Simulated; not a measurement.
# N on W (Tungsten) (100), part 2 of 4

Aim: for W (Tungsten), cut and relax a (100) slab, then find where and how strongly N adsorbs.

DFT LDA, scalar-relativistic, plane waves, PAW. Earlier steps stand in the parts before.

### Step 4. N at the top (W) site

input.yaml

```yaml
crystal:
  lattice:
    - [4.4348068864, 0.0, 0.0]
    - [0.0, 4.4348068864, 0.0]
    - [0.0, 0.0, 25.2717640452]
  atoms:
    - { symbol: W, position: [0.0, 0.5, 0.3363437544] }
    - { symbol: W, position: [0.5, 0.0, 0.3363437544] }
    - { symbol: W, position: [0.0, 0.0, 0.3983869505] }
    - { symbol: W, position: [0.5, 0.5, 0.3983869505] }
    - { symbol: W, position: [0.0, 0.5, 0.4590699226] }
    - { symbol: W, position: [0.5, 0.0, 0.4590699226] }
    - { symbol: W, position: [0.0, 0.0, 0.5231975221] }
    - { symbol: W, position: [0.5, 0.5, 0.5231975221] }
    - { symbol: W, position: [0.0, 0.5, 0.5777390799] }
    - { symbol: W, position: [0.5, 0.0, 0.5777390799] }
    - { symbol: "N", position: [0.5, 0.0, 0.670332537] }
basis:
  ecutwfc: 420
kpoints:
  mp_grid: { grid: [7, 7, 1] }
hamiltonian:
  xc: lda
scf:
  occupations: { method: gaussian, width: 0.1 }
output:
  forces: true
  eigenvalues: true
  write_density: true
  write_potential: true
  elf: true
  volumetric_format: npy
relax:
  adjacent_minimum: "off"
  f_tol: 0.03
  max_steps: 70
  constraints: [{ sites: [0, 1, 2, 3] }]
efield:
  axis: 3
  dipole_correction: true
```

Launch:

```console
$ dft run input.yaml --threads 2 --pin off --max-ram 5120MiB --backend cpu --events-out ev --progress --plain --runs-dir out
```

Log:

```text
Warning: RAYON_NUM_THREADS=2 ignored (pool sized by the plan → 2); use --threads N
Engine: dft, x86_64-unknown-linux-gnu
Pseudopotentials: kind: paw
Pseudopotential: W, paw, valence charge 14, recommended cutoff 420 eV (normal), W.paw
Pseudopotential: N, paw, valence charge 5, recommended cutoff 420 eV (normal), N.paw
Functional definition: SPW92
  exchange = slater_x
  correlation = pw_c
Crystal: 11 atoms, lattice volume = 497.033 Å³
Basis set: ecut = 420 eV, 9821 PW (Γ)
Bands: 87, of which v1, the nominal top of the filled ones, is band 73 counted from 1 (72 counted from 0)
Symmetry: 8 space group operations
Space group: P4mm (ITA 99), of the structure as read, at distance tolerance 7.9e-5 Å
k-points: 10 of 49
Non-local potential: W, projectors of the file, l = 0: 3, l = 1: 2, l = 2: 2, l = 3: 1
Non-local potential: N, projectors of the file, l = 0: 2, l = 1: 2, l = 2: 1
PAW form: soft (Blöchl's): semilocal exchange-correlation on the pseudo side does not see the compensation charge
PAW frozen core: W, regenerated for the run's functional, and the local potential with it (the file was generated under x = pbe(κ = 0.804, μ = 0.2195149727645171), c = pbe(β = 0.06672455060314922))
PAW frozen core: N, regenerated for the run's functional, and the local potential with it (the file was generated under x = pbe(κ = 0.804, μ = 0.2195149727645171), c = pbe(β = 0.06672455060314922))
PAW one-centre angular grid: W, 590 points (default); XC on 64 Gauss nodes
PAW one-centre angular grid: N, 110 points (default); XC on 64 Gauss nodes
Initial density: superposition of atomic densities (neutral atoms: chi_scale 0, normalization atom), corrected by the library's trained network
Initial wavefunctions: pseudopotential atomic-orbital guess
Functional: x = slater, c = lda
SCF iter   1: F=—  HF=-101657.990417 eV  |F-HF|=—  |Δ(HF+E_count)|=         —  Δρ=3.31e-2  dr2=3.87e1  ethr=1.77e-3  p=-0.382 e·Å  D=-1.39e-1 V/Å  ΔV_dip=3.51 eV  dr2_dipole=1.51e1  V_vac-E_F(+/−)=8.13/4.62 eV  ⟨swp⟩=10.1  Hψ=4407  notcnv=0
efield: sawtooth ramp at fractional position 0.9533 (placed from the atoms, in the widest stretch of the axis that holds none; the zero of the levels goes with the place), width 0.1000; the density the first Hamiltonian is built on has a dipole p = -0.382 e·Å; the dipole correction subtracts the counter field D = -1.39e-1 V/Å, which shifts the + side's vacuum level by +3.51 eV against the − side's; the planar-averaged density in the ramp window peaks in size at 4.5e-5 e/Å³
preconditioner: auto → LDOS  [metal: Δε(μ)=0.019 eV  Ē_g=4.552 eV  σ=0.100 eV  W_gap=0.11  n_scr=96 (ndim 8)  ℏωp=13.4 eV  f_vac=0.577  D(μ)=17.43/eV (n_scr^D=140)  β→1.0]
SCF iter   2: F=—  HF=-101657.584057 eV  |F-HF|=—  |Δ(HF+E_count)|=   4.06e-1  Δρ=2.21e-2  dr2=2.00e0  ethr=1.77e-3  p=-0.359 e·Å  D=-1.31e-1 V/Å  ΔV_dip=3.30 eV  dr2_dipole=1.79e-1  V_vac-E_F(+/−)=7.96/4.65 eV  ⟨swp⟩=2.8  Hψ=1442  notcnv=0  defer=63
SCF iter   3: F=—  HF=-101657.403636 eV  |F-HF|=—  |Δ(HF+E_count)|=   1.80e-1  Δρ=6.77e-3  dr2=2.57e-1  ethr=1.38e-3  p=-0.353 e·Å  D=-1.28e-1 V/Å  ΔV_dip=3.25 eV  dr2_dipole=5.56e-2  V_vac-E_F(+/−)=7.86/4.62 eV  ⟨swp⟩=2.0  Hψ=1199  notcnv=0  defer=63
SCF iter   4: F=—  HF=-101657.415795 eV  |F-HF|=—  |Δ(HF+E_count)|=   1.22e-2  Δρ=2.73e-3  dr2=1.37e-1  ethr=1.77e-4  p=-0.348 e·Å  D=-1.27e-1 V/Å  ΔV_dip=3.20 eV  dr2_dipole=5.52e-2  V_vac-E_F(+/−)=7.78/4.58 eV  ⟨swp⟩=2.5  Hψ=1248  notcnv=0  defer=63
SCF iter   5: F=—  HF=-101657.417937 eV  |F-HF|=—  |Δ(HF+E_count)|=   2.14e-3  Δρ=1.20e-3  dr2=4.10e-2  ethr=9.42e-5  p=-0.345 e·Å  D=-1.26e-1 V/Å  ΔV_dip=3.18 eV  dr2_dipole=1.74e-2  V_vac-E_F(+/−)=7.73/4.56 eV  ⟨swp⟩=1.4  Hψ=808  notcnv=0  defer=61
SCF iter   6: F=—  HF=-101657.418130 eV  |F-HF|=—  |Δ(HF+E_count)|=   1.93e-4  Δρ=2.41e-4  dr2=1.28e-3  ethr=2.83e-5  p=-0.343 e·Å  D=-1.25e-1 V/Å  ΔV_dip=3.16 eV  dr2_dipole=6.07e-4  V_vac-E_F(+/−)=7.71/4.55 eV  ⟨swp⟩=1.9  Hψ=877  notcnv=0  defer=61
SCF iter   7: F=—  HF=-101657.417909 eV  |F-HF|=—  |Δ(HF+E_count)|=   2.21e-4  Δρ=5.90e-5  dr2=5.79e-5  ethr=8.83e-7  p=-0.342 e·Å  D=-1.25e-1 V/Å  ΔV_dip=3.15 eV  dr2_dipole=2.06e-5  V_vac-E_F(+/−)=7.70/4.55 eV  ⟨swp⟩=3.0  Hψ=1291  notcnv=0  defer=61
SCF iter   8: F=-101657.417907 eV  HF=-101657.417912 eV  |F-HF|=5.86e-6  |Δ(HF+E_count)|=   3.31e-6  Δρ=2.43e-5  dr2=7.64e-6  ethr=1.55e-8  p=-0.342 e·Å  D=-1.25e-1 V/Å  ΔV_dip=3.15 eV  dr2_dipole=1.55e-6  V_vac-E_F(+/−)=7.70/4.55 eV  ⟨swp⟩=35.4  Hψ=11175  notcnv=0
SCF 1 converged in 8 iterations: F = -101657.417907 eV  dr2 = 7.64e-6
relax step   1: F+E_penalty+E_count = -101657.41790651 eV  Δ(F+E_penalty+E_count) = +0.000e0 eV  max|allowed force component| = 6.957e0 eV/Å  Δτ_max = 0.0000 Å  (8 SCF iters, dr2 threshold 2.25e-5 eV, accepted)
[... from here on, the SCF cycles and remarks between the steps are left out ...]
relax step   2: F+E_penalty+E_count = -101659.99255482 eV  Δ(F+E_penalty+E_count) = -2.575e0 eV  max|allowed force component| = 6.384e0 eV/Å  Δτ_max = 0.1949 Å  (11 SCF iters, dr2 threshold 1.00e-4 eV, accepted)
relax step   3: F+E_penalty+E_count = -101660.74061283 eV  Δ(F+E_penalty+E_count) = -7.481e-1 eV  max|allowed force component| = 6.519e0 eV/Å  Δτ_max = 0.1977 Å  (6 SCF iters, dr2 threshold 1.00e-4 eV, accepted)
relax step   4: F+E_penalty+E_count = -101661.01890999 eV  Δ(F+E_penalty+E_count) = -2.783e-1 eV  max|allowed force component| = 1.233e0 eV/Å  Δτ_max = 0.1354 Å  (6 SCF iters, dr2 threshold 1.00e-4 eV, accepted)
relax step   5: F+E_penalty+E_count = -101661.02211715 eV  Δ(F+E_penalty+E_count) = -3.207e-3 eV  max|allowed force component| = 7.577e-1 eV/Å  Δτ_max = 0.1431 Å  (6 SCF iters, dr2 threshold 9.51e-5 eV, accepted)
relax step   6: F+E_penalty+E_count = -101661.05188257 eV  Δ(F+E_penalty+E_count) = -2.977e-2 eV  max|allowed force component| = 3.573e-2 eV/Å  Δτ_max = 0.0800 Å  (6 SCF iters, dr2 threshold 3.59e-5 eV, accepted)
relax step   7: F+E_penalty+E_count = -101661.05188574 eV  Δ(F+E_penalty+E_count) = -3.167e-6 eV  max|allowed force component| = 3.545e-2 eV/Å  Δτ_max = 0.0000 Å  (4 SCF iters, accepted)
relax step   8: F+E_penalty+E_count = -101661.05200477 eV  Δ(F+E_penalty+E_count) = -1.190e-4 eV  max|allowed force component| = 7.999e-3 eV/Å  Δτ_max = 0.0042 Å  (5 SCF iters, accepted)
WARN: The output density's exchange-correlation potential varies sharply where the density is thin. Do not read a vacuum level from v_tot or v_xc, or from such a field of the output density. On a cell that repeats whose density bears no net charge and no dipole along the vacuum's axis use v_es (v_loc + v_h of the components); under efield.dipole_correction with no amplitude use v_es + v_field, which holds any external_charges[].barrier, or the levels of the report's work_function block, which leave it out; under a non-zero efield.amplitude the vacuum is tilted and has no level; on a cell that repeats and bears such a dipole with no correction it is tilted too, and efield.dipole_correction with no amplitude gives each side of its ramp a level where efield: is served; in a cell that repeats whose density bears a net charge (total_charge, or a fill off its count) it is curved and has none; of a slab under crystal.periodic whose density bears no net charge use v_es, which has a level on each side, short of where the two are joined; of another it falls or rises all the way out and has none; of a slab beside external_charges read slab_vacuum_level instead, which it has where they leave it neutral. The grid or the basis barely resolves most such structure, and the values can differ between equally converged runs; as a rule a tighter scf.convergence.dr2_threshold does not remove it. Where the density itself ripples (under the LDA too) a higher basis.ecutwfc lessens it. The files hold the spikes' plane waves up to the density's cutoff. Files: v_tot_of_output_density and the like, and their columns of v_z.tsv (output.write_potential); v_xc_of_output_density and the like, and their columns of v_comp_z.tsv (output.write_potential_components). Measured: with its Gaussian average of σ = 0.25 Å subtracted twice, the exchange-correlation potential is over 0.1 eV at 119 of the grid points where the equally averaged density (valence and model cores) is under 1e-3 e/Å³, and 0.162 eV at the most among them, at an averaged density of 1.2e-5 e/Å³. The input density's (outcome.potential() and, of a run that writes arrays, v_tot and v_xc) is over 0.1 eV, so measured, at 132 points of its own thin density, 0.165 eV at the most. See output.write_potential in the manual, Limitations
SCF converged after 5 iterations
Free energy (F): -101661.052005 eV
Harris-Foulkes:  -101661.052005 eV  (|F-HF|=4.60e-8)
Internal energy: -101660.979859 eV  (E = F + TS)
E sigma→0 (E₀):  -101661.015932 eV
Entropy (-TS):   -0.072146 eV (-6.559 meV/atom)
Fermi energy:    3.209141 eV
Dipole field:    D = -0.115657 V/Å  (p = -0.317685 e·Å, saw-weighted, corrected)
Work function:   Φ+ = 7.3857 eV   Φ− = 4.4628 eV
Levels:          The Fermi level and band energies are counted from a zero that moves with the ramp; work functions are not
--- Per-component energies (eV) ---
  E_band       = -3487.779499
  E_kinetic    = 4617.836920
  E_local      = -191484.810056  (includes V_loc(G=0)·N_el)
  E_nonlocal   = 122.446906
  E_hartree    = 93521.115160
  E_xc         = -2695.976681
  E_vxc        = -2447.474292  (∫ρ·V_xc dr)
  E_paw        = -83215.481392  (= ΣΔE_a)
  E_vpaw       = -1322.550193  (= ΣTr[D̂ρ^β])
  E_aug_tail   = -0.000554  (compensation charges beyond the density's cutoff)
  E_efield     = 0.018371  (sawtooth field / dipole correction)
  E_vefield    = -15.388735  (∫n·V_field dr)
  E_ewald      = 77470.959893
  E_core_change = 2.911573  (= ΣΔE_core)
  E_smearing   = -0.072146  (= −TS)
  E_closure    = 0.000000  (closes the sum)
  Σ components = -101661.052005   (vs F -101661.052005, Δ=0.00e0)
--- Forces (eV/Å), atoms counted from 1 ---
  atom   1  W     -0.00000000     0.00000000     1.57751770
  atom   2  W     -0.00000000     0.00000000     1.81174352
  atom   3  W     -0.00000000     0.00000000    -1.69462552
  atom   4  W     -0.00000000     0.00000000    -1.69462552
  atom   5  W     -0.00000000     0.00000000     0.00799915
  atom   6  W     -0.00000000     0.00000000    -0.00646972
  atom   7  W      0.00000000     0.00000000    -0.00176822
  atom   8  W      0.00000000     0.00000000    -0.00176822
  atom   9  W     -0.00000000     0.00000000     0.00221968
  atom  10  W     -0.00000000     0.00000000    -0.00008227
  atom  11  N      0.00000000     0.00000000    -0.00037564
  max |Σ_I F_I| component: 2.35e-4 eV/Å
--- Band table (eV; the first three rows and the last of 10) ---
  k-point 0: bands = ["-70.7291", "-70.6504", "-70.6424", "-70.6047", "-70.5885", "-70.4564", "-70.4327", "-70.2761", "-70.2757", "-69.9791", "-35.5373", "-35.5373", "-35.2310", "-35.2310", "-35.1959", "-35.1037", "-35.1037", "-35.0846", "-35.0816", "-34.9473", "-34.9444", "-34.9444", "-34.8310", "-34.7912", "-34.7912", "-34.7081", "-34.6610", "-34.5622", "-34.5622", "-34.5097", "-34.5094", "-34.4338", "-34.4338", "-34.3242", "-34.3242", "-34.2359", "-34.1990", "-34.1990", "-34.0985", "-34.0985", "-8.6379", "-5.5379", "-3.5557", "-2.3396", "-2.2487", "-2.1840", "-2.0474", "-1.4437", "-0.9629", "-0.8638", "-0.6706", "-0.2626", "-0.2626", "-0.0644", "0.0635", "0.0635", "0.6865", "0.6865", "0.8161", "0.8427", "1.7760", "1.7760", "2.1495", "2.1663", "2.1663", "2.4690", "2.5358", "2.5358", "2.9103", "2.9368", "2.9368", "3.0573", "3.5956", "3.8821", "3.8821", "4.4169", "4.8690", "5.0506", "5.0506", "5.1236", "5.1653", "5.5696", "5.5696", "5.9618", "5.9859", "6.1599", "6.5353"]
[... 3 lines left out ...]
--- Relaxed structure (8 steps of the walk, 8 accepted, 0 SCFs on fresh bases) ---
  F+E_penalty+E_count = -101661.05200477 eV   max|allowed force component| = 7.999e-3 eV/Å
  atoms:
    - { symbol: W, position: [0.0, 0.5, 0.3363437543999999] }
    - { symbol: W, position: [0.5, 0.0, 0.3363437543999999] }
    - { symbol: W, position: [0.0, 0.0, 0.3983869505] }
    - { symbol: W, position: [0.5, 0.5, 0.3983869505] }
    - { symbol: W, position: [3.4267086158889516e-35, 0.5, 0.4599542772159506] }
    - { symbol: W, position: [0.5, 0.0, 0.4595369701218459] }
    - { symbol: W, position: [2.985647110873542e-35, 0.0, 0.5226322545366932] }
    - { symbol: W, position: [0.5, 0.5, 0.5226322545366932] }
    - { symbol: W, position: [2.7820802624048913e-35, 0.5, 0.5783015867285392] }
    - { symbol: W, position: [0.5, 0.0, 0.5892452100605756] }
    - { symbol: N, position: [0.5, 0.0, 0.6563628972542138] }
```

It took 65 s on 2 threads of AMD EPYC 9R45 (Zen 5), shared host; peak memory 1 GiB.

Relaxation path:

```csv
step,energy from step 1 (eV/cell),largest force component (eV/Å)
1,0.0000,6.9574
2,-2.5746,6.3835
3,-3.3227,6.5190
4,-3.6010,1.2332
5,-3.6042,0.7577
6,-3.6340,0.0357
7,-3.6340,0.0354
8,-3.6341,0.0080
```

Step 1 is the start.

Read from this run: work function 7.39 eV (top face), 4.46 eV (bottom face); dipole along +c -0.318 e·Å per cell.

Plane-averaged electrostatic potential energy of an electron across the slab, counted from the Fermi level:

z (Å), V (eV) and a bar:
```
     2.53       4.46 ##########################
     2.81       4.46 ##########################
     3.37       4.46 ##########################
     3.65       4.46 ##########################
     4.21       4.46 ##########################
     4.49       4.46 ##########################
     5.05       4.44 ##########################
     5.34       4.43 ##########################
     5.90       4.34 ##########################
     6.18       4.22 ##########################
     6.46       4.01 ##########################
     7.02       2.86 ########################
     7.30       1.48 ######################
     7.86      -6.36 ############
     8.14     -11.71 #####
     8.70     -14.28 #
     8.99     -11.32 #####
     9.55     -10.94 ######
     9.83     -14.23 ##
    10.39     -13.77 ##
    10.67     -10.77 ######
    10.95     -10.32 #######
    11.51     -15.38 
    11.79     -14.91 #
    12.36      -9.28 ########
    12.64     -10.44 #######
    13.20     -15.39 
    13.48     -14.12 ##
    14.04      -9.92 #######
    14.32     -11.89 #####
    14.60     -14.20 ##
    15.16     -10.43 #######
    15.44      -4.95 ##############
    16.01       2.27 #######################
    16.29       1.94 #######################
    16.85       3.01 ########################
    17.13       5.33 ###########################
    17.69       7.11 ##############################
    17.97       7.28 ##############################
    18.53       7.37 ##############################
    18.81       7.38 ##############################
    19.09       7.38 ##############################
    19.66       7.39 ##############################
    19.94       7.39 ##############################
    20.50       7.39 ##############################
    20.78       7.39 ##############################
    21.34       7.39 ##############################
    21.62       7.39 ##############################
    22.18       7.39 ##############################
    22.46       7.39 ##############################
```

Density in a lattice plane of the grid's cell (edges 4.43 and 25.27 Å, at 0.000 of the third edge), which holds W and N.

Ten even steps from ' ' (0.00 e/Å³) to '@' (4.99 e/Å³):
```
            
            
            
            
            
            
    ..##..  
    --@@--  
++..  ..  ..
##::  ..  ::
    ==@@==  
##==      ==
    --@@--  
      ..    
            
            
            
            
            
            
```
Columns run along the first of these edges and rows up along the second, over one cell in 6 and 20 even steps from the bottom left corner. Atoms in the plane (fractional): W at (0.50, 0.34), W at (0.00, 0.40), W at (0.50, 0.46), W at (0.00, 0.52), W at (0.50, 0.59), N at (0.50, 0.66).

ELF in the same plane.

Ten even steps from '0' (0.00) to '9' (0.87):
```
000000
000000
000000
000000
000100
017971
028282
326362
632323
743234
246364
064446
145554
332423
111011
000000
000000
000000
000000
000000
```
Columns run along the first of these edges and rows up along the second, over one cell in 6 and 20 even steps from the bottom left corner. Atoms in the plane (fractional): W at (0.50, 0.34), W at (0.00, 0.40), W at (0.50, 0.46), W at (0.00, 0.52), W at (0.50, 0.59), N at (0.50, 0.66).

Both are smooth fields of the valence electrons: close to the nuclei they are not physical.

Maxima of ELF outside the ion cores: 0.93 beside N, off the lines to its neighbours, 0.7 Å from N; 0.53 between the atoms, 1.6 Å from W; 0.53 on the W–W line, 1.6 Å from W.

(Part 2 of 4 ends here.)
